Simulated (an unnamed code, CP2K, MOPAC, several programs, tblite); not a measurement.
Energy against volume for Mg2NCl (R-3m) from a database of computed structures, at fixed shape and fractional coordinates, computed by several methods (PBE and r2SCAN, where shown, with plane waves in the unnamed code); the cell shown is that of r2SCAN. With free coordinates or axes held, a curve is too stiff, and on another method's shape its minimum isn't the method's own volume. The symmetry is R-3m (No. 166, trigonal); conventional cell a = 3.293 Å, c = 17.814 Å, 13.94 Å³ an atom. Mg is surrounded by 3 N at 2.15 Å and 3 Cl at 2.74 Å; N is surrounded by 6 Mg at 2.15 Å; Cl is surrounded by 6 Mg at 2.74 Å. No spin polarisation and no zero-point or thermal motion. Energies count from each curve's lowest point; fits are third-order Birch-Murnaghan.

```
Mg N Cl
1.0
     1.64661    0.95067    5.93796
    -1.64661    0.95067    5.93796
     0.00000   -1.90134    5.93796
Mg N Cl
2 1 1
Direct
  0.22291 0.22291 0.22291
  0.77709 0.77709 0.77709
  0.50000 0.50000 0.50000
  0.00000 0.00000 0.00000
```

r2SCAN, on the shape of its own relaxed cell:
```csv
V (Å³/atom),E (meV/atom)
13.106,16.75
13.525,3.97
13.943,0.00
14.361,3.59
14.779,13.67
```
V₀ = 13.94 Å³ an atom and B₀ = 96 GPa.

PBE/DZVP (CP2K), on the shape of the cell shown:
```
V (Å³/atom)  E (meV/atom)
     12.270        129.66
     13.106         49.00
     13.943          0.00
     14.779         18.79
     15.616         28.68
```
The points scatter about a smooth fit, a numerical artefact, so no fit is quoted.

PM7 (MOPAC), on the shape of the cell shown, as a cluster of 108 atoms at the zone centre:
```
V (Å³/atom)  E (meV/atom)
     12.270       1284.20
     13.106        786.44
     13.943        436.65
     14.779        180.84
     15.616          0.00
```
The lowest point is an end point, so the minimum isn't bracketed.

GFN1-xTB (tblite), on the shape of the cell shown, as a cluster of 108 atoms at the zone centre:
```tsv
V (Å³/atom)	E (meV/atom)
12.270	191.21
13.106	96.08
13.943	38.58
14.779	8.88
15.616	0.00
```
This method gives a far smaller gap than DFT in a full basis, or none.
The lowest point is an end point, so the minimum isn't bracketed.

Task: PBE, on the shape of its own relaxed cell, gives
```
V (Å³/atom)  E (meV/atom)
     13.471         15.48
     13.901          3.64
     14.331          0.00
     14.761          3.39
     15.191         12.81
```
What equilibrium volume and bulk modulus follow?

Result: V₀ = 14.33 Å³ an atom and B₀ = 87 GPa.

Wall time of the runs, where recorded: PBE single point in the unnamed code (5 runs, 4 atoms), 0.56 to 0.65 s each on 2 threads; r2SCAN single point in the unnamed code (5 runs, 4 atoms), 1.5 s each on 2 threads. They ran on AMD EPYC 9R45 (Zen 5). Each time covers all that its run computed. The hosts were shared, and the unnamed code was a development build.
